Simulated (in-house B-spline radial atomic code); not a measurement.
# Lr¹⁰⁺: excited configurations

Aim: the energies of several excited configurations of Lr¹⁰⁺ above a reference configuration, each from its own self-consistent run.

Method: Dirac-Hartree-Fock, average of configuration, Fermi nucleus, basis-set limit. Code: in-house B-spline radial atomic code version 1.

### 1 Starting point

| Property | Result |
| --- | --- |
| element | lawrencium (Z = 103) |
| charge | +10 |
| electrons | 93 |
| configuration | [Rn] 5f7 |
| Hamiltonian | Dirac-Coulomb |
| nucleus | Fermi, rms radius 5.947 fm |

The outer shells:

[Rn] 5f7
```
[Rn] core
5f [↑ ][↑ ][↑ ][↑ ][↑ ][↑ ][↑ ]
```

The boxes draw the filling by Hund's rule, which heavy ions in jj coupling don't follow; these runs average over all states of the configuration.

The run's settings:

```ini
Z = 103
electrons = 93.0
configuration = [Rn] 5f7
hamiltonian = dirac
method = hf
spin_polarised = False
nucleus = fermi
rms_radius = 5.946506266393366
mass_number = 266
atomic_mass = 266.119874
speed_of_light = 137.035999084
```

The reference is known from an earlier run: -37679.015378 hartree in all. Up to eight levels, counted from the top:

```csv
orbital,occupation,energy (eV),<r> (bohr)
5p3/2,4,-511.25,0.6250
5d3/2,4,-372.02,0.6720
5d5/2,6,-353.12,0.6959
6s1/2,2,-244.66,1.081
6p1/2,2,-208.60,1.143
5f5/2,3,-196.62,0.8227
5f7/2,4,-193.12,0.8369
6p3/2,4,-178.38,1.296
```

### 2 Run with [Xe] 4f14 5d10 5f7 6s2 6p5 10d1

Settings: those of step 1 with these lines changed.

```diff
@@ -2,3 +2,3 @@
 electrons = 93.0
-configuration = [Rn] 5f7
+configuration = [Xe] 4f14 5d10 5f7 6s2 6p5 10d1
 hamiltonian = dirac
```

Results of the run (chosen fields of its result record, rounded):

```text
status: converged
iterations: 10
energy [hartree]: {"total": -37673.1357132, "kinetic": 49554.9144051, "nuclear": -99776.5321228, "coulomb": 13112.8142786, "exact_exchange": -564.332274135}
breit [hartree]: {"gaunt": 64.01116, "retardation": -6.634922, "frequency_dependence": -1.737084}
qed [hartree]: {"self_energy": 56.58503, "uehling": -17.09331, "wichmann_kroll": 1.019232}
recoil [hartree]: 0.04117977
total_with_corrections [hartree]: -37576.9444271
orbitals [hartree, bohr; first row names the columns]:
  - ["name", "occ", "eps", "<r>"]
  - ["1s1/2", 2.0, -5673.7773, 0.011431]
  - ["2s1/2", 2.0, -1122.3916, 0.04703]
  - ["2p1/2", 2.0, -1086.3986, 0.037391]
  - ["2p3/2", 4.0, -835.20629, 0.049206]
  - ["3s1/2", 2.0, -302.42702, 0.12326]
  - ["3p1/2", 2.0, -285.8397, 0.115]
  - ["3p3/2", 4.0, -225.77987, 0.13601]
  - ["3d3/2", 4.0, -200.32109, 0.11666]
  - ["3d5/2", 6.0, -189.14205, 0.12263]
  - ["4s1/2", 2.0, -89.3431, 0.26535]
  - ["4p1/2", 2.0, -81.532058, 0.26204]
  - ["4p3/2", 4.0, -64.812128, 0.30053]
  - ["4d3/2", 4.0, -52.608577, 0.29362]
  - ["4d5/2", 6.0, -49.679323, 0.3046]
  - ["5s1/2", 2.0, -27.269356, 0.53591]
  - ["5p1/2", 2.0, -23.872871, 0.55018]
  - ["5p3/2", 4.0, -19.378237, 0.6255]
  - ["4f5/2", 6.0, -33.613677, 0.28637]
  - ["4f7/2", 8.0, -32.796278, 0.29156]
  - ["5d3/2", 4.0, -14.260329, 0.67056]
  - ["5d5/2", 6.0, -13.565381, 0.69437]
  - ["5f5/2", 3.0, -7.7982541, 0.81654]
  - ["5f7/2", 4.0, -7.6693902, 0.83029]
  - ["6s1/2", 2.0, -9.4679872, 1.0718]
  - ["6p1/2", 1.6667, -8.1719527, 1.1315]
  - ["6p3/2", 3.3333, -7.0380398, 1.2784]
  - ["10d3/2", 0.4, -1.0299204, 7.7953]
  - ["10d5/2", 0.6, -1.0185064, 7.8852]
sum_r [bohr^k]: {"-1": 969.093, "1": 45.35477, "2": 96.9209}
energy_minus_base [hartree]: 5.87966487
energy_minus_base_with_corrections [hartree]: 5.8696003
```

Wall time 2 s (1 thread, shared host).

energy_minus_base is the energy less that of the reference run.

Radial density 4πr²n(r) and radial functions P(r) = rR(r):

```csv
r (bohr),4πr²n,5f7/2,6p3/2,10d5/2
0.00188,84.42,0.0000,0.0075,0.0000
0.00312,128.2,0.0000,0.0180,0.0001
0.00517,165.1,0.0000,0.0411,0.0004
0.00856,169.0,0.0002,0.0867,0.0014
0.0142,148.6,0.0010,0.1606,0.0050
0.0235,173.8,0.0060,0.2292,0.0158
0.0389,202.9,0.0306,0.1723,0.0404
0.0645,168.0,0.1271,-0.1250,0.0707
0.107,202.7,0.3802,-0.3027,0.0467
0.177,134.1,0.6688,0.2226,-0.0685
0.293,135.0,0.3525,0.2634,-0.0590
0.486,56.75,-0.7584,-0.6270,0.1363
0.805,34.87,-1.2040,0.3126,-0.0403
1.33,9.873,-0.5464,1.0645,-0.1502
2.21,0.4037,-0.0632,0.2736,0.2475
3.66,0.08005,-0.0008,0.0065,-0.2867
6.07,0.06310,0.0000,0.0000,0.2613
10.1,0.1544,0.0000,0.0000,-0.3983
16.7,1.844e-05,0.0000,0.0000,-0.0045
27.6,4.962e-09,0.0000,0.0000,-0.0001
```

On the record's full grid the radial density has clear maxima near r = 0.0066, 0.039, 0.11, 0.23, 3.7, 10 bohr.

### 3 Configuration [Xe] 4f14 5d9 5f7 6s2 6p6 8g1

Settings: those of step 2 with these lines changed.

```diff
@@ -2,3 +2,3 @@
 electrons = 93.0
-configuration = [Xe] 4f14 5d10 5f7 6s2 6p5 10d1
+configuration = [Xe] 4f14 5d9 5f7 6s2 6p6 8g1
 hamiltonian = dirac
```

Main fields:

```text
status: converged
iterations: 10
energy [hartree]: {"total": -37666.9659814, "kinetic": 49550.8889273, "nuclear": -99739.4577271, "coulomb": 13084.6556186, "exact_exchange": -563.052800187}
breit [hartree]: {"gaunt": 64.01133, "retardation": -6.634663, "frequency_dependence": -1.738065}
qed [hartree]: {"self_energy": 56.59005, "uehling": -17.09449, "wichmann_kroll": 1.019309}
recoil [hartree]: 0.04118847
total_with_corrections [hartree]: -37570.7713128
orbitals [hartree, bohr; first row names the columns]:
  - ["name", "occ", "eps", "<r>"]
  - ["1s1/2", 2.0, -5674.1585, 0.011431]
  - ["2s1/2", 2.0, -1122.7949, 0.04703]
  - ["2p1/2", 2.0, -1086.801, 0.037391]
  - ["2p3/2", 4.0, -835.60919, 0.049205]
  - ["3s1/2", 2.0, -302.80414, 0.12326]
  - ["3p1/2", 2.0, -286.22039, 0.11499]
  - ["3p3/2", 4.0, -226.15384, 0.136]
  - ["3d3/2", 4.0, -200.69804, 0.11666]
  - ["3d5/2", 6.0, -189.51725, 0.12263]
  - ["4s1/2", 2.0, -89.688385, 0.26531]
  - ["4p1/2", 2.0, -81.876913, 0.26199]
  - ["4p3/2", 4.0, -65.151895, 0.30044]
  - ["4d3/2", 4.0, -52.940607, 0.29385]
  - ["4d5/2", 6.0, -50.009713, 0.30484]
  - ["5s1/2", 2.0, -27.525961, 0.53458]
  - ["5p1/2", 2.0, -24.107833, 0.54802]
  - ["5p3/2", 4.0, -19.578587, 0.62231]
  - ["4f5/2", 6.0, -33.95291, 0.28619]
  - ["4f7/2", 8.0, -33.134759, 0.29137]
  - ["5d3/2", 3.6, -14.484298, 0.66719]
  - ["5d5/2", 5.4, -13.781377, 0.69037]
  - ["5f5/2", 3.0, -7.9543734, 0.80737]
  - ["5f7/2", 4.0, -7.8196003, 0.82059]
  - ["6s1/2", 2.0, -9.6175214, 1.0655]
  - ["6p1/2", 2.0, -8.2622089, 1.1231]
  - ["6p3/2", 4.0, -7.0952378, 1.2686]
  - ["8g7/2", 0.44444, -1.076587, 6.6379]
  - ["8g9/2", 0.55556, -1.0759384, 6.6433]
sum_r [bohr^k]: {"-1": 968.7331, "1": 44.50156, "2": 79.70741}
energy_minus_base [hartree]: 12.0493967
energy_minus_base_with_corrections [hartree]: 12.0427147
```

It took 2 s on 1 thread, shared host.

### 4 Configuration [Xe] 4f14 5d9 5f7 6s2 6p6 8s1

Settings: those of step 3 with these lines changed.

```diff
@@ -2,3 +2,3 @@
 electrons = 93.0
-configuration = [Xe] 4f14 5d9 5f7 6s2 6p6 8g1
+configuration = [Xe] 4f14 5d9 5f7 6s2 6p6 8s1
 hamiltonian = dirac
```

Main fields:

```text
status: converged
iterations: 10
energy [hartree]: {"total": -37668.5183933, "kinetic": 49553.1248112, "nuclear": -99757.2561032, "coulomb": 13098.6975114, "exact_exchange": -563.084612643}
breit [hartree]: {"gaunt": 64.01376, "retardation": -6.634967, "frequency_dependence": -1.737995}
qed [hartree]: {"self_energy": 56.59258, "uehling": -17.0953, "wichmann_kroll": 1.019354}
recoil [hartree]: 0.04118978
total_with_corrections [hartree]: -37572.319774
orbitals [hartree, bohr; first row names the columns]:
  - ["name", "occ", "eps", "<r>"]
  - ["1s1/2", 2.0, -5673.994, 0.011431]
  - ["2s1/2", 2.0, -1122.6351, 0.04703]
  - ["2p1/2", 2.0, -1086.6396, 0.037391]
  - ["2p3/2", 4.0, -835.4489, 0.049205]
  - ["3s1/2", 2.0, -302.64831, 0.12326]
  - ["3p1/2", 2.0, -286.06343, 0.11499]
  - ["3p3/2", 4.0, -225.99764, 0.136]
  - ["3d3/2", 4.0, -200.54105, 0.11666]
  - ["3d5/2", 6.0, -189.36047, 0.12263]
  - ["4s1/2", 2.0, -89.537082, 0.26531]
  - ["4p1/2", 2.0, -81.724454, 0.262]
  - ["4p3/2", 4.0, -65.000304, 0.30045]
  - ["4d3/2", 4.0, -52.788534, 0.29386]
  - ["4d5/2", 6.0, -49.857872, 0.30485]
  - ["5s1/2", 2.0, -27.37953, 0.53455]
  - ["5p1/2", 2.0, -23.959726, 0.54803]
  - ["5p3/2", 4.0, -19.430868, 0.62234]
  - ["4f5/2", 6.0, -33.800398, 0.2862]
  - ["4f7/2", 8.0, -32.982349, 0.29138]
  - ["5d3/2", 3.6, -14.336038, 0.66721]
  - ["5d5/2", 5.4, -13.633201, 0.69039]
  - ["5f5/2", 3.0, -7.805582, 0.8075]
  - ["5f7/2", 4.0, -7.6708438, 0.82074]
  - ["6s1/2", 2.0, -9.4742731, 1.0651]
  - ["6p1/2", 2.0, -8.1163755, 1.1235]
  - ["6p3/2", 4.0, -6.9508075, 1.2696]
  - ["8s1/2", 1.0, -2.6288521, 3.1983]
sum_r [bohr^k]: {"-1": 968.9059, "1": 41.06445, "2": 40.33668}
energy_minus_base [hartree]: 10.4969848
energy_minus_base_with_corrections [hartree]: 10.4942534
```

Wall time 1.8 s (1 thread, shared host).

### 5 Configuration [Xe] 4f14 5d10 5f8 6s2 6p5

Settings: those of step 4 with these lines changed.

```diff
@@ -2,3 +2,3 @@
 electrons = 93.0
-configuration = [Xe] 4f14 5d9 5f7 6s2 6p6 8s1
+configuration = [Xe] 4f14 5d10 5f8 6s2 6p5
 hamiltonian = dirac
```

Main fields:

```text
status: converged
iterations: 10
energy [hartree]: {"total": -37679.0201336, "kinetic": 49559.5118005, "nuclear": -99862.1520839, "coulomb": 13189.2190313, "exact_exchange": -565.598881515}
breit [hartree]: {"gaunt": 64.00434, "retardation": -6.633961, "frequency_dependence": -1.736672}
qed [hartree]: {"self_energy": 56.58187, "uehling": -17.09261, "wichmann_kroll": 1.01919}
recoil [hartree]: 0.04117597
total_with_corrections [hartree]: -37582.8367977
orbitals [hartree, bohr; first row names the columns]:
  - ["name", "occ", "eps", "<r>"]
  - ["1s1/2", 2.0, -5672.9361, 0.011431]
  - ["2s1/2", 2.0, -1121.5296, 0.04703]
  - ["2p1/2", 2.0, -1085.5416, 0.037391]
  - ["2p3/2", 4.0, -834.34283, 0.049205]
  - ["3s1/2", 2.0, -301.54559, 0.12326]
  - ["3p1/2", 2.0, -284.95997, 0.115]
  - ["3p3/2", 4.0, -224.89983, 0.13601]
  - ["3d3/2", 4.0, -199.44318, 0.11666]
  - ["3d5/2", 6.0, -188.26329, 0.12264]
  - ["4s1/2", 2.0, -88.476792, 0.26538]
  - ["4p1/2", 2.0, -80.666221, 0.26207]
  - ["4p3/2", 4.0, -63.951584, 0.30059]
  - ["4d3/2", 4.0, -51.748335, 0.2937]
  - ["4d5/2", 6.0, -48.820236, 0.30468]
  - ["5s1/2", 2.0, -26.44707, 0.53674]
  - ["5p1/2", 2.0, -23.058851, 0.55123]
  - ["5p3/2", 4.0, -18.587234, 0.62735]
  - ["4f5/2", 6.0, -32.754871, 0.28648]
  - ["4f7/2", 8.0, -31.9379, 0.29167]
  - ["5d3/2", 4.0, -13.498057, 0.67397]
  - ["5d5/2", 6.0, -12.810245, 0.69831]
  - ["5f5/2", 3.4286, -7.0634182, 0.8303]
  - ["5f7/2", 4.5714, -6.9386213, 0.84502]
  - ["6s1/2", 2.0, -8.8298978, 1.0859]
  - ["6p1/2", 1.6667, -7.5613278, 1.1498]
  - ["6p3/2", 3.3333, -6.4795177, 1.3046]
sum_r [bohr^k]: {"-1": 969.9243, "1": 38.64132, "2": 29.76425}
energy_minus_base [hartree]: -0.00475552255
energy_minus_base_with_corrections [hartree]: -0.022770239
```

Wall time 1.6 s (1 thread, shared host).

### 6 Configuration [Rn] 5f6 8s1

Settings: those of step 5 with these lines changed.

```diff
@@ -2,3 +2,3 @@
 electrons = 93.0
-configuration = [Xe] 4f14 5d10 5f8 6s2 6p5
+configuration = [Rn] 5f6 8s1
 hamiltonian = dirac
```

Main fields:

```text
status: converged
iterations: 10
energy [hartree]: {"total": -37674.5745912, "kinetic": 49559.5508805, "nuclear": -99780.345867, "coulomb": 13110.6020625, "exact_exchange": -564.381667179}
breit [hartree]: {"gaunt": 64.03149, "retardation": -6.637744, "frequency_dependence": -1.738033}
qed [hartree]: {"self_energy": 56.59192, "uehling": -17.09486, "wichmann_kroll": 1.019328}
recoil [hartree]: 0.04118498
total_with_corrections [hartree]: -37578.3613098
orbitals [hartree, bohr; first row names the columns]:
  - ["name", "occ", "eps", "<r>"]
  - ["1s1/2", 2.0, -5673.7643, 0.011431]
  - ["2s1/2", 2.0, -1122.4248, 0.047031]
  - ["2p1/2", 2.0, -1086.4227, 0.037392]
  - ["2p3/2", 4.0, -835.24202, 0.049207]
  - ["3s1/2", 2.0, -302.49677, 0.12326]
  - ["3p1/2", 2.0, -285.90709, 0.115]
  - ["3p3/2", 4.0, -225.84895, 0.13601]
  - ["3d3/2", 4.0, -200.3848, 0.11666]
  - ["3d5/2", 6.0, -189.20718, 0.12263]
  - ["4s1/2", 2.0, -89.406604, 0.26532]
  - ["4p1/2", 2.0, -81.595087, 0.262]
  - ["4p3/2", 4.0, -64.871195, 0.30048]
  - ["4d3/2", 4.0, -52.664511, 0.29358]
  - ["4d5/2", 6.0, -49.734432, 0.30454]
  - ["5s1/2", 2.0, -27.307321, 0.53514]
  - ["5p1/2", 2.0, -23.902879, 0.54874]
  - ["5p3/2", 4.0, -19.389303, 0.62314]
  - ["4f5/2", 6.0, -33.667373, 0.28631]
  - ["4f7/2", 8.0, -32.849568, 0.29149]
  - ["5d3/2", 4.0, -14.243323, 0.66868]
  - ["5d5/2", 6.0, -13.541919, 0.69208]
  - ["6s1/2", 2.0, -9.4474861, 1.0671]
  - ["6p1/2", 2.0, -8.0923872, 1.1258]
  - ["6p3/2", 4.0, -6.9331902, 1.2722]
  - ["5f5/2", 2.5714, -7.7728705, 0.80995]
  - ["5f7/2", 3.4286, -7.6402215, 0.8233]
  - ["8s1/2", 1.0, -2.6260424, 3.2016]
sum_r [bohr^k]: {"-1": 969.1301, "1": 40.98866, "2": 40.22902}
energy_minus_base [hartree]: 4.44078691
energy_minus_base_with_corrections [hartree]: 4.45271762
```

It took 1.8 s on 1 thread, shared host.

### 7 Configuration [Xe] 4f14 5d10 5f7 5g1 6s2 6p5

Settings: those of step 6 with these lines changed.

```diff
@@ -2,3 +2,3 @@
 electrons = 93.0
-configuration = [Rn] 5f6 8s1
+configuration = [Xe] 4f14 5d10 5f7 5g1 6s2 6p5
 hamiltonian = dirac
```

Main fields:

```text
status: converged
iterations: 10
energy [hartree]: {"total": -37674.8198592, "kinetic": 49556.3940388, "nuclear": -99817.6742149, "coulomb": 13150.8846644, "exact_exchange": -564.424347505}
breit [hartree]: {"gaunt": 64.00873, "retardation": -6.634559, "frequency_dependence": -1.737014}
qed [hartree]: {"self_energy": 56.58459, "uehling": -17.09322, "wichmann_kroll": 1.019226}
recoil [hartree]: 0.04118175
total_with_corrections [hartree]: -37578.6309197
orbitals [hartree, bohr; first row names the columns]:
  - ["name", "occ", "eps", "<r>"]
  - ["1s1/2", 2.0, -5673.3765, 0.011431]
  - ["2s1/2", 2.0, -1121.9879, 0.04703]
  - ["2p1/2", 2.0, -1085.9956, 0.037391]
  - ["2p3/2", 4.0, -834.8023, 0.049206]
  - ["3s1/2", 2.0, -302.01798, 0.12326]
  - ["3p1/2", 2.0, -285.43124, 0.115]
  - ["3p3/2", 4.0, -225.36998, 0.13601]
  - ["3d3/2", 4.0, -199.91255, 0.11666]
  - ["3d5/2", 6.0, -188.73307, 0.12263]
  - ["4s1/2", 2.0, -88.925627, 0.26534]
  - ["4p1/2", 2.0, -81.114917, 0.26203]
  - ["4p3/2", 4.0, -64.393259, 0.30052]
  - ["4d3/2", 4.0, -52.190387, 0.29361]
  - ["4d5/2", 6.0, -49.26064, 0.30458]
  - ["5s1/2", 2.0, -26.843907, 0.53594]
  - ["5p1/2", 2.0, -23.447969, 0.55022]
  - ["5p3/2", 4.0, -18.953988, 0.62563]
  - ["4f5/2", 6.0, -33.196337, 0.28635]
  - ["4f7/2", 8.0, -32.37869, 0.29154]
  - ["5d3/2", 4.0, -13.838579, 0.67093]
  - ["5d5/2", 6.0, -13.144241, 0.69484]
  - ["5f5/2", 3.0, -7.3863934, 0.81928]
  - ["5f7/2", 4.0, -7.2582914, 0.83327]
  - ["5g7/2", 0.44444, -2.7106085, 1.8466]
  - ["5g9/2", 0.55556, -2.7140484, 1.8457]
  - ["6s1/2", 2.0, -9.0660809, 1.0755]
  - ["6p1/2", 1.6667, -7.7775232, 1.1367]
  - ["6p3/2", 3.3333, -6.6591769, 1.2872]
sum_r [bohr^k]: {"-1": 969.4925, "1": 39.4214, "2": 32.40481}
energy_minus_base [hartree]: 4.19551887
energy_minus_base_with_corrections [hartree]: 4.18310774
```

Wall time 2 s (1 thread, shared host).

### 8 Energies above the reference

| net move | configuration | energy above the reference (eV) | with Breit, QED, recoil (eV) | largest <r> (bohr) |
| --- | --- | --- | --- | --- |
| 6p → 5f | [Xe] 4f14 5d10 5f8 6s2 6p5 | -0.129 | -0.620 | 1.30 |
| 6p → 5g | [Xe] 4f14 5d10 5f7 5g1 6s2 6p5 | 114.17 | 113.83 | 1.85 |
| 5f → 8s | [Rn] 5f6 8s1 | 120.84 | 121.16 | 3.20 |
| 6p → 10d | [Xe] 4f14 5d10 5f7 6s2 6p5 10d1 | 159.99 | 159.72 | 7.89 |
| 5d → 8s | [Xe] 4f14 5d9 5f7 6s2 6p6 8s1 | 285.64 | 285.56 | 3.20 |
| 5d → 8g | [Xe] 4f14 5d9 5f7 6s2 6p6 8g1 | 327.88 | 327.70 | 6.64 |

Quantum defects of the promoted electron, δ = n − ζ/√(−2ε) with ζ = 11 and ε its orbital energy in hartree:

| promotion | δ |
| --- | --- |
| 5f → 8s | 3.200 |
| 6p → 10d | 2.310 |
| 5d → 8s | 3.203 |
| 5d → 8g | 0.502 |

**Reading.** The energies run from -0.129 eV (6p → 5f) to 327.88 eV (5d → 8g). 6p → 5f lies below the reference, so at this level the reference is not the lowest of these configurations. 2 of them lie more than 2 % above the ionisation threshold that Koopmans' theorem gives (178.38 eV), where such states can decay by emitting an electron. These are averages over configurations, without correlation, not spectroscopic levels.
